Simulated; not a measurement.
# ClHOSn: trial inputs and their diagnosis

Aim: try 3 inputs for ClHOSn as typed, read how each ends, and find what has to change.

The runs use an electronic-structure code, Gaussian basis; the settings change from run to run.

## Step 1: The relaxed structure

The structure was relaxed beforehand with PBE0-D4 in a triple-zeta def2 set. Sn takes a core potential in def2 sets; no spin-orbit term is included.

SMILES `[OH][Sn][Cl]`, 4 atoms, charge 0, spin multiplicity 1.

Atoms are counted from 1 here; the program's logs count them from 0.

Bond lengths: O1–Sn2 1.974 Å, O1–H4 0.961 Å, Sn2–Cl3 2.361 Å. Angles: Sn2–O1–H4 114.9°, O1–Sn2–Cl3 94.3°.

## Step 2: Attempt 1

in.yaml

```yaml
crystal:
  periodic: [false, false, false]
  atoms:
    - {symbol: O, position_ang: [-0.412691, 0.565476, -0.700561]}
    - {symbol: Sn, position_ang: [-0.288162, -0.630260, 0.864718]}
    - {symbol: Cl, position_ang: [2.059846, -0.846819, 0.738027]}
    - {symbol: H, position_ang: [-1.303393, 0.851304, -0.922483]}
basis:
  gaussian: {orbitals: cc-pVTZ-PP}
hamiltonian: {xc: {name: wPBEh}}
scf: {lower_state_search: light}
output: {forces: true}
```

Command:

```
> dft run in.yaml --threads 4 --pin off --events-out ev --progress --plain --max-ram 10444MiB
```

The program printed:

```text
Functional definition: wPBEh
  name "wPBEh"
  cite "Heyd, Scuseria & Ernzerhof, J. Chem. Phys. 118, 8207 (2003) doi:10.1063/1.1564060"
  cite "Krukau, Vydrov, Izmaylov & Scuseria, J. Chem. Phys. 125, 224106 (2006) doi:10.1063/1.2404663"
  cite "Heyd & Scuseria, J. Chem. Phys. 120, 7274 (2004) doi:10.1063/1.1668634"
  cite "Ernzerhof & Perdew, J. Chem. Phys. 109, 3313 (1998) doi:10.1063/1.476928"
  cite "Perdew, Burke & Ernzerhof, Phys. Rev. Lett. 77, 3865 (1996) doi:10.1103/PhysRevLett.77.3865"
  parent pbe
  parameter a = 0.25
  parameter omega = 0.11/bohr
  exchange = wpbe_x - a*pbe_x_sr(omega) + a*exact_x_sr(omega)
  correlation = pbe_c
Error: <dir> the basis set cc-pVTZ-PP has no functions for O
```

Wall time 0.1 s (4 threads of Arm Neoverse V2, shared host).

**Diagnosis.** The program refused the input. The basis set is misnamed or doesn't suit the job. To mend it, name an orbital basis set that the library holds for every element here.

## Step 3: Attempt 2

in.yaml

```yaml
crystal:
  periodic: [false, false, false]
  atoms:
    - {symbol: O, position_ang: [-0.779873, 1.068595, -1.323869]}
    - {symbol: Sn, position_ang: [-0.544548, -1.191018, 1.634082]}
    - {symbol: Cl, position_ang: [3.892547, -1.600258, 1.394669]}
    - {symbol: H, position_ang: [-2.463057, 1.608732, -1.743241]}
basis:
  gaussian: {orbitals: def2-SVP, final_grid: {core_spheres: 20, valence_spheres: 16, degree: 47}}
hamiltonian: {xc: {name: wB97}}
accuracy: high
output: {forces: true}
```

The command is unchanged.

The program printed, cut to the lines that bear on the results:

```text
Functional definition: wB97
  name "wB97"
  cite "Chai & Head-Gordon, J. Chem. Phys. 128, 084106 (2008) doi:10.1063/1.2834918"
  cite "Becke, J. Chem. Phys. 107, 8554 (1997) doi:10.1063/1.475007"
[...]
  # The coefficients of nought are those of the uniform gas.
[...]
      + integral(e_c_pw_opposite_spin*poly(b97_u_opposite, 1, cos1, cos2, cos3, cos4))
1196 factors; integrals over basis functions are off by at most 4.3e-9 eV
434 factors; integrals over basis functions are off by at most 2.5e-9 eV
[...]
mean field -20400.25757363 eV, -749.6956380397 hartree, gradient 8.7e-8 eV, S^2 0.000000; 6 other end points of the search recorded, 0 dependent functions left out
[...]
reference -20400.25757275 eV, -749.6956380073 hartree; 24, 24 occupied and 39, 39 virtual orbitals, 1196 factors
Total energy: -20400.25757275 eV, -749.6956380073 hartree
Atom 0 at    -0.779873     1.068595    -1.323869 Å, force    -4.180649     0.359564     0.261952 eV/Å
Atom 1 at    -0.544548    -1.191018     1.634082 Å, force     1.201009     1.077299    -1.641824 eV/Å
Atom 2 at     3.892547    -1.600258     1.394669 Å, force    -1.382355     0.103773     0.106077 eV/Å
Atom 3 at    -2.463057     1.608732    -1.743241 Å, force     4.361994    -1.540635     1.273795 eV/Å
Dipole moment:    -2.251408    -0.530875     1.101874 e Å
```

It took 1.9 s on 4 threads of Arm Neoverse V2, shared host.

**Diagnosis.** The run converged, but a converged run isn't a right one. The coordinates are in bohr but typed as ångström. The shortest distance is 1.82 Å (O1–H4), against 0.96 Å in the relaxed molecule. Its energy is no property of the relaxed molecule. Fix: take the coordinates from the file in ångström.

## Step 4: Attempt 3

in.yaml

```yaml
crystal:
  periodic: [false, false, false]
  atoms:
    - {symbol: O, position_ang: [-0.412691, 0.565476, -0.700561]}
    - {symbol: Sn, position_ang: [-0.288162, -0.630260, 0.864718]}
    - {symbol: Cl, position_ang: [2.059846, -0.846819, 0.738027]}
    - {symbol: H, position_ang: [-1.303393, 0.851304, -0.922483]}
basis:
  gaussian: {orbitals: def2-TZVPD}
total_charge: 1
magnetization: {spin_polarized: true, initial_magnetization: 1}
hamiltonian: {xc: {name: HF}}
correlation: {method: mp2, frozen_orbitals: {O: 9}}
```

Same command.

The program printed:

```text
Functional definition: HF
  name "HF"
  cite "Fock, Z. Phys. 61, 126 (1930) doi:10.1007/BF01340294"
  parent pbe
  exchange = exact_x
  correlation = 0
Error: "frozen_orbitals" has no count for Sn
```

Wall time 0.05 s (4 threads of Arm Neoverse V2, shared host).

**Diagnosis.** Refused before any calculation. Frozen orbitals are typed for one element alone, and the program wants a count for each. It also asks for charge 1 and multiplicity 2, another species or state than the molecule above. Cure: leave frozen_orbitals out, or give every element a count that its core really has, and set charge and spin to those of the species named.

## Step 5: How the tries ended

```
attempt             level      ended                                                                                    cause    time
      1  wPBEh/cc-pVTZ-PP    refused                                        the basis set is misnamed or doesn't suit the job   0.1 s
      2     wB97/def2-SVP  converged                                        the coordinates are in bohr but typed as ångström   1.9 s
      3    MP2/def2-TZVPD    refused  frozen orbitals are typed for one element alone, and the program wants a count for each  0.05 s
```

In words: 2 refused, 1 converged. A refusal costs next to no computing time. The dangerous case is the input that converges on a wrong geometry, charge, spin, basis or grid: often only a look at the input shows it.
